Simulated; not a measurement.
**GaBN (doublet): one geometry, many settings at distance N2–Ga3 = 1.527 Å**

What do other methods and options give for GaBN (doublet) at this geometry, and how long do they take?

The runs use an electronic-structure code, Gaussian basis; the settings change from run to run.

30 further runs of the same task are left out: 1 for a known fault of the program, 1 for a mislabelled method, 25 that didn't finish, 3 set aside as unsound or not needed.

## 1. The geometry

The geometry derives from a PBE0/def2-TZVP stationary point (not a proven minimum). One bond is set to the value named and the two fragments are kept rigid. No spin-orbit coupling is included. The filled d shell of Ga may be among the frozen orbitals whatever the setting's name suggests; the logs give the count.

3 atoms, charge 0, spin multiplicity 2.

Atoms are counted from 1 here; the program's logs count them from 0.

Bond lengths: B1–N2 1.262 Å, N2–Ga3 1.527 Å. Angles: B1–N2–Ga3 180.0°.

## 2. BCCD on UHF/cc-pVDZ

in.yaml reads:

```yaml
crystal:
  periodic: [false, false, false]
  atoms:
    - {symbol: B, position_ang: [0.000000, 0.000000, -1.350333]}
    - {symbol: N, position_ang: [0.000000, 0.000000, -0.088333]}
    - {symbol: Ga, position_ang: [0.000000, 0.000000, 1.438667]}
basis:
  gaussian: {orbitals: cc-pVDZ}
magnetization: {spin_polarized: true, initial_magnetization: 1}
correlation: {method: bccd, electrons: outside_noble_gas, diis_vectors: 4}
output: {forces: true}
```

The run is started by

```
$ dft run in.yaml --threads 1 --pin off --events-out ev --progress --plain --max-ram 2393MiB
```

The log of the run, cut to the lines that bear on the results:

```text
Functional definition: HF
  name "HF"
  cite "Fock, Z. Phys. 61, 126 (1930) doi:10.1007/BF01340294"
  parent pbe
[...]
598 factors; integrals over basis functions are off by at most 1.2e-3 eV
[...]
mean field -54483.98106748 eV, -2002.2493736611 hartree, gradient 5.1e-6 eV, S^2 0.790850; 13 other end points of the search recorded, 0 dependent functions left out
determinant -54483.98106748 eV, -2002.2493736611 hartree, with singles and doubles -54491.22053659 eV, -2002.5154192440 hartree
determinant -54481.77693745 eV, -2002.1683733765 hartree, with singles and doubles -54488.46310134 eV, -2002.4140853675 hartree
determinant -54481.31920275 eV, -2002.1515519365 hartree, with singles and doubles -54488.15783535 eV, -2002.4028670494 hartree
determinant -54481.18498157 eV, -2002.1466193993 hartree, with singles and doubles -54488.21204379 eV, -2002.4048591726 hartree
determinant -54480.49208642 eV, -2002.1211559722 hartree, with singles and doubles -54488.00800055 eV, -2002.3973607218 hartree
16 core orbitals not correlated: weight in the atoms' cores, before any rotation towards them, 0.707 or more for the frozen orbitals, at most 0.270 for the correlated occupied ones
reference -54483.98106748 eV, -2002.2493736611 hartree; 6, 5 occupied and 33, 34 virtual orbitals, 598 factors
second order -6.73962999 eV of doubles, -0.00000000 eV of singles
cycle   1  -7.20806586 eV  change    3.1e-2 eV  update   1.9e-2
[...]
cycle  19  -7.21070034 eV  change    4.1e-8 eV  update   2.1e-7
[...]
Total energy: -54491.19176782 eV, -2002.5143620109 hartree
Atom 0 at     0.000000     0.000000    -1.350333 Å, force    -0.000000     0.000000    -1.661077 eV/Å
Atom 1 at     0.000000     0.000000    -0.088333 Å, force     0.000000    -0.000000   -15.132797 eV/Å
Atom 2 at     0.000000     0.000000     1.438667 Å, force    -0.000000    -0.000000    16.793874 eV/Å
Dipole moment:     0.000000     0.000000    -0.518107 e Å
```

It took 28 s on 1 thread of Arm Neoverse V1, shared host.

From the report: ⟨S²⟩ of the determinant 0.791 (pure doublet: 0.75); correlation -7.2107 eV; largest double amplitude 0.09.

## 3. CCSD(T) on ROHF/def2-SVP

in.yaml reads:

```yaml
crystal:
  periodic: [false, false, false]
  atoms:
    - {symbol: B, position_ang: [0.000000, 0.000000, -1.350333]}
    - {symbol: N, position_ang: [0.000000, 0.000000, -0.088333]}
    - {symbol: Ga, position_ang: [0.000000, 0.000000, 1.438667]}
basis:
  gaussian: {orbitals: def2-SVP}
magnetization: {spin_polarized: false, initial_magnetization: 1}
correlation: {method: ccsd_t, electrons: outside_noble_gas}
```

Same command.

The log of the run, cut to the lines that bear on the results:

```text
Functional definition: HF
  name "HF"
  cite "Fock, Z. Phys. 61, 126 (1930) doi:10.1007/BF01340294"
  parent pbe
[...]
609 factors; integrals over basis functions are off by at most 1.2e-3 eV
[...]
mean field -54476.25578846 eV, -2001.9654748937 hartree, gradient 4.5e-6 eV, S^2 0.750000; 11 other end points of the search recorded, 0 dependent functions left out
[...]
determinant -54476.25578846 eV, -2001.9654748937 hartree, with singles and doubles -54483.58641107 eV, -2002.2348703057 hartree
determinant -54475.17211425 eV, -2001.9256506007 hartree, with singles and doubles -54482.66903935 eV, -2002.2011575167 hartree
determinant -54475.10479604 eV, -2001.9231767021 hartree, with singles and doubles -54483.22154485 eV, -2002.2214617194 hartree
determinant -54473.50244449 eV, -2001.8642913689 hartree, with singles and doubles -54480.43776681 eV, -2002.1191597631 hartree
determinant -54470.26935744 eV, -2001.7454776111 hartree, with singles and doubles -54480.30828773 eV, -2002.1144014948 hartree
determinant -54476.25578846 eV, -2001.9654748937 hartree, with singles and doubles -54483.59516693 eV, -2002.2351920776 hartree
determinant -54475.10479604 eV, -2001.9231767021 hartree, with singles and doubles -54483.44555456 eV, -2002.2296939241 hartree
16 core orbitals not correlated: weight in the atoms' cores, before any rotation towards them, 0.710 or more for the frozen orbitals, at most 0.261 for the correlated occupied ones
reference -54476.25578846 eV, -2001.9654748937 hartree; 6, 5 occupied and 38, 39 virtual orbitals, 609 factors
second order -6.80593806 eV of doubles, -0.02614777 eV of singles
cycle   1  -7.33937726 eV  change    1.2e-6 eV  update   1.4e-6
perturbative correction -0.33226367 eV, -0.0122104648 hartree
Total energy: -54483.92742940 eV, -2002.2474024980 hartree
```

It took 13 s on 1 thread of Arm Neoverse V1, shared host.

From the report: correlation -7.6716 eV; T1 0.039; largest double amplitude 0.08.

## 4. CCSDT on UHF/6-31G

in.yaml reads:

```yaml
crystal:
  periodic: [false, false, false]
  atoms:
    - {symbol: B, position_ang: [0.000000, 0.000000, -1.350333]}
    - {symbol: N, position_ang: [0.000000, 0.000000, -0.088333]}
    - {symbol: Ga, position_ang: [0.000000, 0.000000, 1.438667]}
basis:
  gaussian: {orbitals: 6-31G}
magnetization: {spin_polarized: true, initial_magnetization: 1}
correlation: {method: ccsdt, electrons: outside_noble_gas}
```

Same command.

The log of the run, cut to the lines that bear on the results:

```text
Functional definition: HF
  name "HF"
  cite "Fock, Z. Phys. 61, 126 (1930) doi:10.1007/BF01340294"
  parent pbe
[...]
861 factors; integrals over basis functions are off by at most 9.5e-8 eV
[...]
mean field -54475.53847628 eV, -2001.9391141571 hartree, gradient 4.2e-6 eV, S^2 0.797849; 11 other end points of the search recorded, 0 dependent functions left out
determinant -54475.53847628 eV, -2001.9391141571 hartree, with singles and doubles -54480.54538854 eV, -2002.1231147889 hartree
determinant -54473.23614136 eV, -2001.8545049095 hartree, with singles and doubles -54477.81946230 eV, -2002.0229388471 hartree
determinant -54472.68986364 eV, -2001.8344295734 hartree, with singles and doubles -54477.61207582 eV, -2002.0153175348 hartree
determinant -54472.56086017 eV, -2001.8296887833 hartree, with singles and doubles -54477.09626969 eV, -2001.9963620088 hartree
16 core orbitals not correlated: weight in the atoms' cores, before any rotation towards them, 0.541 or more for the frozen orbitals, at most 0.423 for the correlated occupied ones
reference -54475.53847628 eV, -2001.9391141571 hartree; 6, 5 occupied and 25, 26 virtual orbitals, 861 factors
second order -4.60688237 eV of doubles, -0.00000000 eV of singles
cycle   1  -4.61876140 eV  change   -1.2e-2 eV  update   1.1e-1
[...]
cycle  20  -5.27952171 eV  change    2.1e-8 eV  update   9.0e-7
Total energy: -54480.81799799 eV, -2002.1331330014 hartree
```

Wall time 16 s (1 thread of Arm Neoverse V1, shared host).

From the report: ⟨S²⟩ of the determinant 0.798 (pure doublet: 0.75); correlation -5.2795 eV; T1 0.043; largest double amplitude 0.09.

## 5. CISD/cc-pVDZ

in.yaml reads:

```yaml
crystal:
  periodic: [false, false, false]
  atoms:
    - {symbol: B, position_ang: [0.000000, 0.000000, -1.350333]}
    - {symbol: N, position_ang: [0.000000, 0.000000, -0.088333]}
    - {symbol: Ga, position_ang: [0.000000, 0.000000, 1.438667]}
basis:
  gaussian: {orbitals: cc-pVDZ, point_charges: [{charge: -0.50, position_ang: [2.827, 0.857, -0.261]}]}
magnetization: {spin_polarized: false, initial_magnetization: 1}
correlation: {active_space: {ras: {orbitals: [5, 1, 33], electrons: 11, max_holes: 2, max_particles: 2}, fixed_orbitals: true}}
output: {forces: true}
```

Launched as before.

The log of the run, cut to the lines that bear on the results:

```text
Functional definition: HF
  name "HF"
  cite "Fock, Z. Phys. 61, 126 (1930) doi:10.1007/BF01340294"
  parent pbe
[...]
598 factors; integrals over basis functions are off by at most 1.2e-3 eV
[...]
mean field -54484.04595117 eV, -2002.2517580929 hartree, gradient 5.9e-6 eV, S^2 0.750000; 7 other end points of the search recorded, 0 dependent functions left out
reference -54484.04595117 eV, -2002.2517580929 hartree; 22, 21 occupied and 33, 34 virtual orbitals, 598 factors
state -54490.30292998 eV, -2002.4816978227 hartree
[...]
Total energy: -54490.30292998 eV, -2002.4816978227 hartree
Atom 0 at     0.000000     0.000000    -1.350333 Å, force     0.224906     0.068180    -1.455561 eV/Å
Atom 1 at     0.000000     0.000000    -0.088333 Å, force    -0.266133    -0.080678   -15.967890 eV/Å
Atom 2 at     0.000000     0.000000     1.438667 Å, force     0.145845     0.044213    17.438684 eV/Å
Dipole moment:     0.215735     0.065400    -0.786143 e Å
```

Wall time 7.5 s (1 thread of Arm Neoverse V1, shared host).

From the report: 71,649 determinants.

## 6. NEVPT2(3,8)/cc-pVDZ

in.yaml reads:

```yaml
crystal:
  periodic: [false, false, false]
  atoms:
    - {symbol: B, position_ang: [0.000000, 0.000000, -1.350333]}
    - {symbol: N, position_ang: [0.000000, 0.000000, -0.088333]}
    - {symbol: Ga, position_ang: [0.000000, 0.000000, 1.438667]}
basis:
  gaussian: {orbitals: cc-pVDZ}
magnetization: {spin_polarized: false, initial_magnetization: 1}
hamiltonian: {pseudopotentials: {relativity: none}}
correlation: {method: sc_nevpt2, electrons: outside_noble_gas, active_space: {window: {electrons: 3, orbitals: 8}}}
```

Launched as before.

The log of the run, cut to the lines that bear on the results:

```text
Functional definition: HF
  name "HF"
  cite "Fock, Z. Phys. 61, 126 (1930) doi:10.1007/BF01340294"
  parent pbe
[...]
598 factors; integrals over basis functions are off by at most 1.2e-3 eV
[...]
mean field -54483.89752045 eV, -2002.2463033645 hartree, gradient 1.7e-6 eV, S^2 0.750000; 11 other end points of the search recorded, 0 dependent functions left out
reference -54483.89752045 eV, -2002.2463033645 hartree; 22, 21 occupied and 33, 34 virtual orbitals, 598 factors
state -54484.76613600 eV, -2002.2782243969 hartree
state -54484.76613600 eV, -2002.2782243969 hartree; corrected -54490.88907244 eV, -2002.5032381610 hartree
state -54484.72107880 eV, -2002.2765685754 hartree
state -54484.72107880 eV, -2002.2765685754 hartree; corrected -54490.79642873 eV, -2002.4998335675 hartree
state -54484.76613600 eV, -2002.2782243969 hartree; corrected -54490.88907244 eV, -2002.5032381610 hartree
the orbitals are reached from a further start. From the first start the search ends at -54484.72107521 eV, -2002.2765684437 hartree
Total energy: -54490.88907244 eV, -2002.5032381610 hartree
```

It took 27 s on 1 thread of Arm Neoverse V1, shared host.

From the report: 110 determinants; active occupations 1.90, 1.00, 0.04, 0.04, 0.01, 0.00, 0.00, 0.00.

## 7. The runs in one table

Where basis and cores are those of an earlier UCCSDT(Q)/cc-pVDZ run (-54491.6349 eV), and the state is the same kind, the miss against it is given.

| level | correlated | functions | energy (eV) | from UCCSDT(Q) (meV) | time |
| --- | --- | --- | --- | --- | --- |
| BCCD on UHF/cc-pVDZ | outside noble gas | 55 | -54491.1918 | 443.1 | 28 s |
| CCSD(T) on ROHF/def2-SVP | outside noble gas | 60 | -54483.9274 |  | 13 s |
| CCSDT on UHF/6-31G | outside noble gas | 47 | -54480.8180 |  | 16 s |
| CISD/cc-pVDZ (beside a point charge) | outside noble gas | 55 | -54490.3029 |  | 7.5 s |
| NEVPT2(3,8)/cc-pVDZ | outside noble gas | 55 | -54490.8891 |  | 27 s |

## 8. Summary of results

| quantity | value |
| --- | --- |
| runs | 5 |
| quickest | CISD/cc-pVDZ (beside a point charge), 7.5 s |
| slowest | BCCD on UHF/cc-pVDZ, 28 s |

**Reading.** Total energies in different bases, with other cores or another treatment of relativity can't be set against each other. BCCD on UHF/cc-pVDZ took 4 times as long as CISD/cc-pVDZ (beside a point charge); the jobs differ in more than the method.
